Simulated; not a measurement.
# Zn3Ni: a trial structure relaxed, part 3 of 3

Aim: relax Zn3Ni from this start, structure listed in a database for this formula (P6_3/mmc, No. 194), and see where it ends.

DFT r2SCAN, scalar-relativistic, plane waves, PAW. The steps go on from the part before.

## 4. Variant: occupations.method tetrahedron_uncorrected, width left out

input.yaml

```yaml
crystal:
  lattice:
    - [5.2436478362, 0.0, 0.0]
    - [-2.6218239181, 4.5411322346, 0.0]
    - [0.0, 0.0, 4.2218924441]
  atoms:
    - { symbol: Zn, position: [0.1705156997, 0.3410313995, 0.25] }
    - { symbol: Zn, position: [0.1705156997, 0.8294843003, 0.25] }
    - { symbol: Zn, position: [0.6589686005, 0.8294843003, 0.25] }
    - { symbol: Zn, position: [0.8294843003, 0.6589686005, 0.75] }
    - { symbol: Zn, position: [0.8294843003, 0.1705156997, 0.75] }
    - { symbol: Zn, position: [0.3410313995, 0.1705156997, 0.75] }
    - { symbol: Ni, position: [0.6666666667, 0.3333333333, 0.25] }
    - { symbol: Ni, position: [0.3333333333, 0.6666666667, 0.75] }
basis:
  ecutwfc: 500
kpoints:
  mp_grid: { grid: [12, 12, 10] }
hamiltonian:
  xc: r2scan
scf:
  occupations: { method: tetrahedron_uncorrected }
output:
  forces: true
  eigenvalues: true
  stress: true
```

Started as:

```console
$ dft run input.yaml --threads 4 --pin off --max-ram 8192MiB --backend cpu --events-out ev --progress --plain --runs-dir out
```

What it wrote:

```text
Warning: RAYON_NUM_THREADS=4 ignored (pool sized by the plan → 4); use --threads N
Engine: dft, x86_64-unknown-linux-gnu
Pseudopotentials: kind: paw
Pseudopotential: Zn, paw, valence charge 12, recommended cutoff 500 eV (meta_gga), Zn.paw
Pseudopotential: Ni, paw, valence charge 18, recommended cutoff 500 eV (meta_gga), Ni.paw
Functional definition: r2SCAN
  parameter k0 = 0.174
  parameter k1 = 0.065
  parameter a1 = 4.9479
  exchange = r2scan_x(k0 = k0, k1 = k1, a1 = a1)
  correlation = r2scan_c
Crystal: 8 atoms, lattice volume = 100.532 Å³
Basis set: ecut = 500 eV, 2583 PW (Γ), exchange–correlation on 160×160×128 points (64 copies of the dense FFT grid, shifted against one another)
Bands: 65, of which v1, the nominal top of the filled ones, is band 54 counted from 1 (53 counted from 0)
Symmetry: 24 space group operations
Space group: P63/mmc (ITA 194), of the structure as read, at distance tolerance 4.6e-5 Å
k-points: 114 of 1440
Non-local potential: Zn, projectors of the file, l = 0: 2, l = 1: 2, l = 2: 3, l = 3: 1
Non-local potential: Ni, projectors of the file, l = 0: 3, l = 1: 2, l = 2: 3, l = 3: 1
PAW form: soft (Blöchl's): semilocal exchange-correlation on the pseudo side does not see the compensation charge
PAW frozen core: Zn, regenerated for the run's functional (the file was generated under x = pbe(κ = 0.804, μ = 0.2195149727645171), c = pbe(β = 0.06672455060314922))
PAW frozen core: Ni, regenerated for the run's functional (the file was generated under x = pbe(κ = 0.804, μ = 0.2195149727645171), c = pbe(β = 0.06672455060314922))
PAW one-centre angular grid: Zn, 590 points (default); XC on 261 of its mesh's 2673 points in the sphere
PAW one-centre angular grid: Ni, 590 points (default); XC on 160 Gauss nodes
Initial density: superposition of atomic densities (neutral atoms: chi_scale 0, normalization atom), corrected by the library's trained network
Initial wavefunctions: pseudopotential atomic-orbital guess
Functional: x = r2scan, c = r2scan; τ floored in thin density (d = 2e-4 eV/Å³)
SCF iter   1: F=—  HF=-31645.800133 eV  |F-HF|=—  |Δ(HF+E_count)|=         —  Δρ=2.40e-2  dr2=3.06e-1  dr2_τ=9.53e-2  ethr=1.77e-3  ⟨swp⟩=6.4  Hψ=29453  notcnv=0  defer=32
preconditioner: auto → Kerker (q_TF=auto, 2.761 Å⁻¹)  [metal: no gap  n_scr=26 (ndim 8)  ℏωp=35.5 eV  f_vac=0.000]
SCF iter   2: F=—  HF=-31645.897929 eV  |F-HF|=—  |Δ(HF+E_count)|=   9.78e-2  Δρ=8.32e-3  dr2=4.58e-2  dr2_τ=1.74e-3  ethr=2.84e-4  ⟨swp⟩=3.0  Hψ=16058  notcnv=0  defer=412
SCF iter   3: F=—  HF=-31645.892295 eV  |F-HF|=—  |Δ(HF+E_count)|=   5.63e-3  Δρ=1.09e-2  dr2=7.95e-2  dr2_τ=2.75e-4  ethr=4.24e-5  ⟨swp⟩=3.0  Hψ=14714  notcnv=0  defer=412
SCF iter   4: F=—  HF=-31645.884881 eV  |F-HF|=—  |Δ(HF+E_count)|=   7.41e-3  Δρ=3.83e-3  dr2=8.78e-3  dr2_τ=1.26e-4  ethr=4.24e-5  ⟨swp⟩=2.3  Hψ=9095  notcnv=0  defer=412
SCF iter   5: F=—  HF=-31645.882636 eV  |F-HF|=—  |Δ(HF+E_count)|=   2.25e-3  Δρ=1.57e-3  dr2=2.07e-3  dr2_τ=1.07e-5  ethr=8.13e-6  ⟨swp⟩=2.8  Hψ=14306  notcnv=0  defer=410
SCF iter   6: F=—  HF=-31645.882661 eV  |F-HF|=—  |Δ(HF+E_count)|=   2.50e-5  Δρ=5.59e-4  dr2=2.02e-4  dr2_τ=1.12e-6  ethr=1.91e-6  ⟨swp⟩=2.8  Hψ=13058  notcnv=0  defer=410
SCF iter   7: F=—  HF=-31645.882668 eV  |F-HF|=—  |Δ(HF+E_count)|=   6.83e-6  Δρ=4.75e-4  dr2=1.39e-4  dr2_τ=9.54e-7  ethr=1.87e-7  ⟨swp⟩=2.7  Hψ=13238  notcnv=0  defer=410
SCF iter   8: F=—  HF=-31645.882657 eV  |F-HF|=—  |Δ(HF+E_count)|=   1.03e-5  Δρ=3.08e-5  dr2=2.27e-6  dr2_τ=1.53e-8  ethr=1.29e-7  ⟨swp⟩=2.1  Hψ=9123  notcnv=0  defer=410
SCF iter   9: F=—  HF=-31645.882658 eV  |F-HF|=—  |Δ(HF+E_count)|=   3.26e-7  Δρ=3.33e-5  dr2=1.20e-6  dr2_τ=5.27e-9  ethr=2.10e-9  ⟨swp⟩=3.1  Hψ=13307  notcnv=0  defer=410
SCF iter  10: F=-31645.882658 eV  HF=-31645.882658 eV  |F-HF|=1.32e-8  |Δ(HF+E_count)|=   1.05e-7  Δρ=6.41e-6  dr2=3.20e-8  dr2_τ=1.95e-10  ethr=9.26e-11  ⟨swp⟩=7.5  Hψ=38719  notcnv=0
SCF 1 converged in 10 iterations: F = -31645.882658 eV  dr2 = 3.20e-8
SCF converged after 10 iterations
Free energy (F): -31645.882658 eV
Harris-Foulkes:  -31645.882658 eV  (|F-HF|=1.32e-8)
Internal energy: -31645.882373 eV  (E = F + TS)
E sigma→0 (E₀):  -31645.882658 eV
Entropy (-TS):   -0.000285 eV (-0.036 meV/atom)
Fermi energy:    13.994391 eV
--- Per-component energies (eV) ---
  E_band       = -270.344076
  E_kinetic    = 1358.316092
  E_local      = -16383.614594  (includes V_loc(G=0)·N_el)
  E_nonlocal   = 4971.189557
  E_hartree    = 6936.926425
  E_xc         = -909.023610
  E_vxc        = -568.395106  (∫ρ·V_xc dr)
  E_paw        = -14372.749752  (= ΣΔE_a)
  E_vpaw       = -3558.564848  (= ΣTr[D̂ρ^β])
  E_aug_tail   = 0.000205  (compensation charges beyond the density's cutoff)
  E_vtau       = 36.886865  (kinetic-family band-sum trace: ∫τ·v_τ [+ j·A + Jᵃ·Aᵃ] dr)
  E_ewald      = -13245.230846
  E_core_change = -1.695850  (= ΣΔE_core)
  E_smearing   = -0.000285  (= −TS)
  E_closure    = 0.000000  (closes the sum)
  Σ components = -31645.882658   (vs F -31645.882658, Δ=0.00e0)
--- Forces (eV/Å), atoms counted from 1 ---
  atom   1  Zn     0.00000000    -0.00304038     0.00000000
  atom   2  Zn    -0.00263305     0.00152019     0.00000000
  atom   3  Zn     0.00263305     0.00152019     0.00000000
  atom   4  Zn     0.00000000     0.00304038     0.00000000
  atom   5  Zn     0.00263305    -0.00152019     0.00000000
  atom   6  Zn    -0.00263305    -0.00152019     0.00000000
  atom   7  Ni    -0.00000000     0.00000000     0.00000000
  atom   8  Ni     0.00000000    -0.00000000     0.00000000
  max |Σ_I F_I| component: 3.90e-18 eV/Å
--- Stress (GPa, compression-positive) ---
       -0.078956       0.000000       0.000000
        0.000000      -0.078956       0.000000
        0.000000       0.000000       0.495591
  P = ⅓ Tr σ = 0.1126 GPa (1.126 kbar)
--- Band table (eV; the first three rows and the last of 114) ---
  k-point 0: bands = ["-92.5812", "-92.5811", "-51.5319", "-51.5319", "-51.5311", "-51.5311", "-51.5061", "-51.5053", "2.6468", "5.2185", "5.2570", "5.3041", "5.3799", "5.4028", "5.4028", "5.4897", "5.4897", "5.6912", "5.6912", "6.0196", "6.0705", "6.0705", "6.1826", "6.2331", "6.2553", "6.2553", "6.4427", "6.4427", "6.5002", "6.5002", "6.6010", "6.6010", "6.6509", "6.6509", "6.6900", "6.6900", "6.9280", "6.9922", "7.0037", "10.0312", "10.0389", "10.6256", "10.6256", "10.6578", "10.6578", "11.2634", "12.1572", "12.1572", "12.2534", "12.2534", "12.8174", "12.8174", "13.1400", "13.7486", "13.7486", "13.7630", "15.5294", "19.4139", "19.4139", "19.9694", "19.9694", "20.2150", "20.3743", "21.9897", "21.9897"]
  k-point 1: bands = ["-92.5812", "-92.5811", "-51.5318", "-51.5318", "-51.5311", "-51.5311", "-51.5061", "-51.5054", "2.7382", "5.2054", "5.2308", "5.2626", "5.4170", "5.4170", "5.4469", "5.4469", "5.4888", "5.7380", "5.7380", "6.0227", "6.0227", "6.0402", "6.0501", "6.2870", "6.2870", "6.3214", "6.4545", "6.4545", "6.4885", "6.4885", "6.5656", "6.5656", "6.6080", "6.6080", "6.7905", "6.7905", "6.9151", "6.9801", "7.0026", "9.7391", "10.1566", "10.6615", "10.6615", "10.7123", "10.7123", "11.0166", "12.1289", "12.1289", "12.2821", "12.2821", "12.7783", "12.7783", "13.1088", "13.7373", "13.7373", "13.8661", "16.1381", "18.7497", "18.7497", "19.3353", "19.3353", "19.5131", "19.5767", "22.8758", "22.8759"]
  k-point 2: bands = ["-92.5812", "-92.5811", "-51.5318", "-51.5318", "-51.5312", "-51.5312", "-51.5060", "-51.5055", "3.0087", "5.1283", "5.2197", "5.2754", "5.3909", "5.3909", "5.4560", "5.4560", "5.6334", "5.7939", "5.7939", "5.8819", "5.9065", "5.9065", "6.1006", "6.3755", "6.3841", "6.3841", "6.4511", "6.4511", "6.4641", "6.4641", "6.5280", "6.5280", "6.6217", "6.6217", "6.8553", "6.8873", "6.8873", "6.9685", "6.9993", "8.8071", "10.4930", "10.7719", "10.7719", "10.8623", "10.8623", "10.9736", "12.0500", "12.0500", "12.3701", "12.3701", "12.6605", "12.6605", "13.0073", "13.6973", "13.6973", "13.8306", "17.4995", "17.7208", "17.7208", "18.2685", "18.2685", "18.4848", "18.5213", "24.5737", "24.5737"]
  k-point 113: bands = ["-92.5811", "-92.5811", "-51.5315", "-51.5315", "-51.5315", "-51.5315", "-51.5058", "-51.5058", "5.4917", "5.4917", "5.5118", "5.5118", "5.6270", "5.6270", "5.7678", "5.7678", "5.8354", "5.8354", "5.9096", "5.9096", "5.9432", "5.9432", "6.0647", "6.0647", "6.0999", "6.0999", "6.2629", "6.2629", "6.3019", "6.3019", "6.4472", "6.4472", "6.4579", "6.4579", "6.6727", "6.6727", "6.8565", "6.8565", "7.9332", "7.9332", "8.3614", "8.3614", "8.4372", "8.4372", "11.8430", "11.8430", "11.9163", "11.9163", "12.3762", "12.3762", "12.5911", "12.5911", "12.7356", "12.7356", "15.8063", "15.8063", "17.3330", "17.3330", "18.1777", "18.1777", "23.8727", "23.8727", "23.8930", "23.8930", "24.2091"]
```

It took 20 s on 4 threads of Intel Xeon Platinum 8488C (Sapphire Rapids), shared host; peak memory 1.2 GiB.

| run | ending | energy change | pressure (GPa) | gap (eV) | force (eV/Å) | cycles | time |
| --- | --- | --- | --- | --- | --- | --- | --- |
| step 3 | converged | 0 | 0.0 | 0.00 | 0.00 | - | 76 s |
| variant | converged | +11.0 meV/atom (σ→0) | 0.1 | 0.00 | 0.00 | 10 | 20 s |

Changing the smearing moves the energy by +11.0 meV/atom (σ→0 values).

## 5. Results

The summary covers parts 1 to 3. Changes of volume or cell count from the first structure of part 1.

Formation energies count from the elements, computed with the same settings in runs not shown here.

| quantity | value |
| --- | --- |
| cell | a = 5.244 Å, b = 5.244 Å, c = 4.222 Å, α = 90.00°, β = 90.00°, γ = 120.00° |
| space group | P6_3/mmc (No. 194) |
| volume | 12.57 Å³/atom |
| gap on the mesh | none (metal) |
| formation energy from the elements | -0.172 eV/atom |

The space group stayed P6_3/mmc, and from the first guess the volume went from 12.61 to 12.57 Å³/atom. With -0.17 eV/atom it lies under the elements, which doesn't yet make it stable against other compounds of them. A spin-polarised run here lost its starting moments, which speaks against magnetism, though one start doesn't rule it out.
